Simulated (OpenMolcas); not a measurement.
# Rh³⁺ among point charges: CASSCF and CASPT2 levels and susceptibility, part 2 of 2

How does a field of 6 point charges split the states of Rh³⁺, and what χT follows?

OpenMolcas 26.06; ANO-RCC-VTZP, DKH2, active space 6 electrons in 5 orbitals (4d), orbitals: per spin and parity. Surroundings: 6 point charges of -1.7 e arranged as a tetragonal octahedron (D4h), 2.21 Å from the ion, with the axial distance 2.321 Å.

### Step 7. CASPT2: IPEA 0.25, imaginary shift 0.1 (closed shells correlated: 4s 4p)

The input, a.inp:

```
>>> COPY JOB001 $Project.JobIph
&CASPT2
Multistate=5 1 2 3 4 5
NoMult
Frozen=8 6
IPEA=0.25
Imaginary=0.1
MaxIter=60
WThr=0.0 0.3 0.05
PrWF=0.5
NoMix
>>> COPY JOB002 $Project.JobIph
&CASPT2
Multistate=45 1 2 3 4 5 6 7 8 9 10 11 12 13 14 15 16 17 18 19 20 21 22
23 24 25 26 27 28 29 30 31 32 33 34 35 36 37 38 39 40 41 42 43 44 45
NoMult
Frozen=8 6
IPEA=0.25
Imaginary=0.1
MaxIter=60
WThr=0.0 0.3 0.05
PrWF=0.5
NoMix
>>> COPY JOB003 $Project.JobIph
&CASPT2
Multistate=50 1 2 3 4 5 6 7 8 9 10 11 12 13 14 15 16 17 18 19 20 21 22
23 24 25 26 27 28 29 30 31 32 33 34 35 36 37 38 39 40 41 42 43 44 45 46
47 48 49 50
NoMult
Frozen=8 6
IPEA=0.25
Imaginary=0.1
MaxIter=60
WThr=0.0 0.3 0.05
PrWF=0.5
NoMix
```

Run with:

```
OMP_NUM_THREADS=1 MOLCAS_MEM=1689 MOLCAS_PROJECT=a pymolcas a.inp > a.log
```

What it wrote:

```text
Orbital specifications:
      -----------------------

      Symmetry species                           1   2
                                                ag  au
      Frozen orbitals                            8   6
      Inactive orbitals                          1   3
      Active orbitals                            5   0
      Secondary orbitals                        22  23
      Deleted orbitals                           0   0
      Number of basis functions                 36  32
Type of calculation                        SS-CASPT2
      Fock operator                              state-specific
      IPEA shift                                 0.25
      Real shift                                 0.00
      Imaginary shift                            0.10
      The input orbitals will be transformed to quasi-canonical
Reference energy:       -4785.7742389000
      E2 (Non-variational):      -0.4174941424
      Shift correction:          -0.0001373102
      E2 (Variational):          -0.4176314527
      Total energy:           -4786.1918703527
      Residual norm:              0.0000004748
      Reference weight:           0.93680
      Contributions to the CASPT2 correlation energy
      Active & Virtual Only:         -0.1134229503
      One Inactive Excited:          -0.2035581263
      Two Inactive Excited:          -0.1005130659
Reference energy:       -4785.7742389000
      E2 (Non-variational):      -0.4174780294
      Shift correction:          -0.0001372812
      E2 (Variational):          -0.4176153106
      Total energy:           -4786.1918542107
      Residual norm:              0.0000004719
      Reference weight:           0.93681
      Contributions to the CASPT2 correlation energy
      Active & Virtual Only:         -0.1134222675
      One Inactive Excited:          -0.2035570780
      Two Inactive Excited:          -0.1004986839
::    CASPT2 Root  1     Total energy:  -4786.19187035
::    CASPT2 Root  2     Total energy:  -4786.19185421
::    CASPT2 Root  3     Total energy:  -4786.18695282
::    CASPT2 Root  4     Total energy:  -4786.17403110
::    CASPT2 Root  5     Total energy:  -4786.16591919
Orbital specifications:
      -----------------------

      Symmetry species                           1   2
                                                ag  au
      Frozen orbitals                            8   6
      Inactive orbitals                          1   3
      Active orbitals                            5   0
      Secondary orbitals                        22  23
      Deleted orbitals                           0   0
      Number of basis functions                 36  32
Type of calculation                        SS-CASPT2
      Fock operator                              state-specific
      IPEA shift                                 0.25
      Real shift                                 0.00
      Imaginary shift                            0.10
      The input orbitals will be transformed to quasi-canonical
Reference energy:       -4785.6951647400
      E2 (Non-variational):      -0.4221407707
      Shift correction:          -0.0001319792
      E2 (Variational):          -0.4222727499
      Total energy:           -4786.1174374899
      Residual norm:              0.0000000342
      Reference weight:           0.93667
      Contributions to the CASPT2 correlation energy
      Active & Virtual Only:         -0.1155219300
      One Inactive Excited:          -0.2062792303
      Two Inactive Excited:          -0.1003396103
Reference energy:       -4785.6951647400
      E2 (Non-variational):      -0.4221407741
      Shift correction:          -0.0001319792
      E2 (Variational):          -0.4222727533
      Total energy:           -4786.1174374933
      Residual norm:              0.0000000342
      Reference weight:           0.93667
      Contributions to the CASPT2 correlation energy
      Active & Virtual Only:         -0.1155219330
      One Inactive Excited:          -0.2062792316
      Two Inactive Excited:          -0.1003396095
::    CASPT2 Root  1     Total energy:  -4786.11743749
::    CASPT2 Root  2     Total energy:  -4786.11743749
::    CASPT2 Root  3     Total energy:  -4786.11426468
::    CASPT2 Root  4     Total energy:  -4786.11342451
::    CASPT2 Root  5     Total energy:  -4786.10946537
::    CASPT2 Root  6     Total energy:  -4786.10946537
::    CASPT2 Root  7     Total energy:  -4786.10455601
::    CASPT2 Root  8     Total energy:  -4786.10620182
::    CASPT2 Root  9     Total energy:  -4786.10620183
::    CASPT2 Root 10     Total energy:  -4786.10039739
::    CASPT2 Root 11     Total energy:  -4786.09829825
::    CASPT2 Root 12     Total energy:  -4786.09992971
::    CASPT2 Root 13     Total energy:  -4786.09992971
::    CASPT2 Root 14     Total energy:  -4786.09855510
::    CASPT2 Root 15     Total energy:  -4786.09796598
::    CASPT2 Root 16     Total energy:  -4786.09380477
::    CASPT2 Root 17     Total energy:  -4786.09380477
::    CASPT2 Root 18     Total energy:  -4786.08718570
::    CASPT2 Root 19     Total energy:  -4786.08718570
::    CASPT2 Root 20     Total energy:  -4786.08794786
::    CASPT2 Root 21     Total energy:  -4786.08823662
::    CASPT2 Root 22     Total energy:  -4786.08823662
::    CASPT2 Root 23     Total energy:  -4786.08779970
::    CASPT2 Root 24     Total energy:  -4786.08149645
::    CASPT2 Root 25     Total energy:  -4786.08458319
::    CASPT2 Root 26     Total energy:  -4786.07948431
::    CASPT2 Root 27     Total energy:  -4786.07543514
::    CASPT2 Root 28     Total energy:  -4786.06739404
::    CASPT2 Root 29     Total energy:  -4786.06674028
::    CASPT2 Root 30     Total energy:  -4786.06674028
Orbital specifications:
      -----------------------

      Symmetry species                           1   2
                                                ag  au
      Frozen orbitals                            8   6
      Inactive orbitals                          1   3
      Active orbitals                            5   0
      Secondary orbitals                        22  23
      Deleted orbitals                           0   0
      Number of basis functions                 36  32
Type of calculation                        SS-CASPT2
      Fock operator                              state-specific
      IPEA shift                                 0.25
      Real shift                                 0.00
      Imaginary shift                            0.10
      The input orbitals will be transformed to quasi-canonical
Reference energy:       -4785.6651901533
      E2 (Non-variational):      -0.4203936974
      Shift correction:          -0.0001270105
      E2 (Variational):          -0.4205207079
      Total energy:           -4786.0857108613
      Residual norm:              0.0000004449
      Reference weight:           0.93772
      Contributions to the CASPT2 correlation energy
      Active & Virtual Only:         -0.1160892641
      One Inactive Excited:          -0.2037711264
      Two Inactive Excited:          -0.1005333069
Reference energy:       -4785.6535365911
      E2 (Non-variational):      -0.4256602599
      Shift correction:          -0.0001348018
      E2 (Variational):          -0.4257950617
      Total energy:           -4786.0793316528
      Residual norm:              0.0000000526
      Reference weight:           0.93586
      Contributions to the CASPT2 correlation energy
      Active & Virtual Only:         -0.1159820778
      One Inactive Excited:          -0.2113322503
      Two Inactive Excited:          -0.0983459317
::    CASPT2 Root  1     Total energy:  -4786.08571086
::    CASPT2 Root  2     Total energy:  -4786.07933165
::    CASPT2 Root  3     Total energy:  -4786.07933165
::    CASPT2 Root  4     Total energy:  -4786.07691403
::    CASPT2 Root  5     Total energy:  -4786.07013669
::    CASPT2 Root  6     Total energy:  -4786.07013670
::    CASPT2 Root  7     Total energy:  -4786.06918727
::    CASPT2 Root  8     Total energy:  -4786.06468650
::    CASPT2 Root  9     Total energy:  -4786.06177955
::    CASPT2 Root 10     Total energy:  -4786.06051125
::    CASPT2 Root 11     Total energy:  -4786.05369346
::    CASPT2 Root 12     Total energy:  -4786.05670027
::    CASPT2 Root 13     Total energy:  -4786.05628937
::    CASPT2 Root 14     Total energy:  -4786.05628937
::    CASPT2 Root 15     Total energy:  -4786.05518482
::    CASPT2 Root 16     Total energy:  -4786.04927383
::    CASPT2 Root 17     Total energy:  -4786.04927383
::    CASPT2 Root 18     Total energy:  -4786.04543978
::    CASPT2 Root 19     Total energy:  -4786.04556179
::    CASPT2 Root 20     Total energy:  -4786.04471586
::    CASPT2 Root 21     Total energy:  -4786.04332245
::    CASPT2 Root 22     Total energy:  -4786.04332245
::    CASPT2 Root 23     Total energy:  -4786.04441106
::    CASPT2 Root 24     Total energy:  -4786.04130571
::    CASPT2 Root 25     Total energy:  -4786.04130572
::    CASPT2 Root 26     Total energy:  -4786.03217232
::    CASPT2 Root 27     Total energy:  -4786.02599520
::    CASPT2 Root 28     Total energy:  -4786.02347970
::    CASPT2 Root 29     Total energy:  -4786.01745121
::    CASPT2 Root 30     Total energy:  -4786.01581267
```

This run took 16 s in all on 1 thread of AMD EPYC 7R13 (Zen 3), shared host.

SS-CASPT2: lowest energy less the reference's lowest, -0.4176 hartree; reference weights 0.922 to 0.938.

States without spin-orbit coupling:

```
state  degeneracy  E (cm-1)  free-ion L (%)
   5E           2         0         D (100)
  5B2           1      1078         D (100)
  5A1           1      3913         D (100)
  5B1           1      5694         D (100)
   3E           2     16334          H (67)
  3A2           1     17031          H (68)
  3B2           1     17215          H (72)
   3E           2     18084          H (85)
   3E           2     18800          H (65)
  3A2           1     19162          H (67)
  3B1           1     20074          H (77)
   3E           2     20177          G (48)
  3B2           1     20479          G (58)
  3A1           1     20535          H (92)
  3A2           1     20608          P (63)
   3E           2     21521          G (37)
   3E           2     22743          F (66)
  3B1           1     22807          F (91)
  3B2           1     22839          F (70)
   3E           2     22974          F (36)
  1A1           1     23298          I (51)
  3A1           1     23545          G (92)
  3A2           1     24222          H (44)
  3B1           1     24664          G (68)
```

With spin-orbit coupling:

```
E (cm-1)  Degeneracy  Label  2S+1               g
       0           2      E     5  0.00 0.00 8.80
       9           1     B2     5                
     220           1     B1     5                
     370           2      E     5  0.00 0.00 1.16
     490           1     A1     5                
    1080           1     A2     5                
    1460           2      E     5  0.00 0.00 5.50
    1570           1     A1     5                
    1670           1     A2     5                
    2200           2      E     5  0.00 0.00 4.98
    2350           1     B2     5                
    4970           1     B1     5                
    4980           1     B2     5                
    5150           2      E     5  0.00 0.00 3.93
    5190           1     A1     5                
    6690           1     B1     5                
    6750           2      E     5  0.00 0.00 2.80
    6900           1     A1     5                
    6910           1     A2     5                
   16180           1     B1     3                
   16500           1     A1     3                
   16510           1     B2     3                
   16690           2      E     3  0.00 0.00 2.20
   17020           1     A1     3
```

Powder χT (cm³ K/mol): 2.83 at 2 K, 3.25 at 5 K, 3.47 at 10 K, 3.57 at 20 K, 3.74 at 50 K, 4.02 at 100 K, 4.22 at 150 K, 4.36 at 200 K, 4.45 at 250 K, 4.52 at 300 K.

### Step 8. The methods side by side

A. CASSCF
B. SS-CASPT2, IPEA 0.25, imaginary shift 0.1 (closed shells correlated: 4s 4p)

```csv
method,ground state,first state of that spin (cm-1),first gap with spin-orbit (cm-1),χT at 300 K
A,5E,5B2 908.7,0.3,4.57
B,5E,5B2 1078,9.1,4.52
```

### Step 9. Results

This closing draws on all 2 parts.

```
                                            quantity                                                                        value
                                              method  SS-CASPT2, IPEA 0.25, imaginary shift 0.1 (closed shells correlated: 4s 4p)
                              spin-free ground state                                               5E, 2-fold in its orbital part
first state of the same spin within the active space                                                             5B2 at 1080 cm⁻¹
                                        lowest level                                               2-fold E, g = 0.00, 0.00, 8.80
                                          next level                                                                     9.1 cm⁻¹
                                         χT at 300 K                                                               4.52 cm³ K/mol
                           effective moment at 300 K                                                                      6.01 μB
```

Cost by method:

| method | time of its own steps | time with the reference |
| --- | --- | --- |
| A. CASSCF | 35 s | 35 s |
| B. SS-CASPT2, IPEA 0.25, imaginary shift 0.1, +4s 4p | 16 s | 51 s |

Times are of one thread on a shared host.

What this shows: The spin-free ground state (5E) comes to 100 % from free-ion D terms and keeps the highest spin of the shell. χT at 300 K is 4.52, against 3.01 cm³ K/mol for the spin alone, so orbital moment adds to it. An active space of the d shell alone favours high spin; real ions in strong fields can be low spin. The field of point charges can differ much from that of real complexes. With metal d orbitals alone active, the gaps between spin states are rough; where two lie within a few thousand cm-1, their order is open. This is an electrostatic model: the charges have no orbitals.
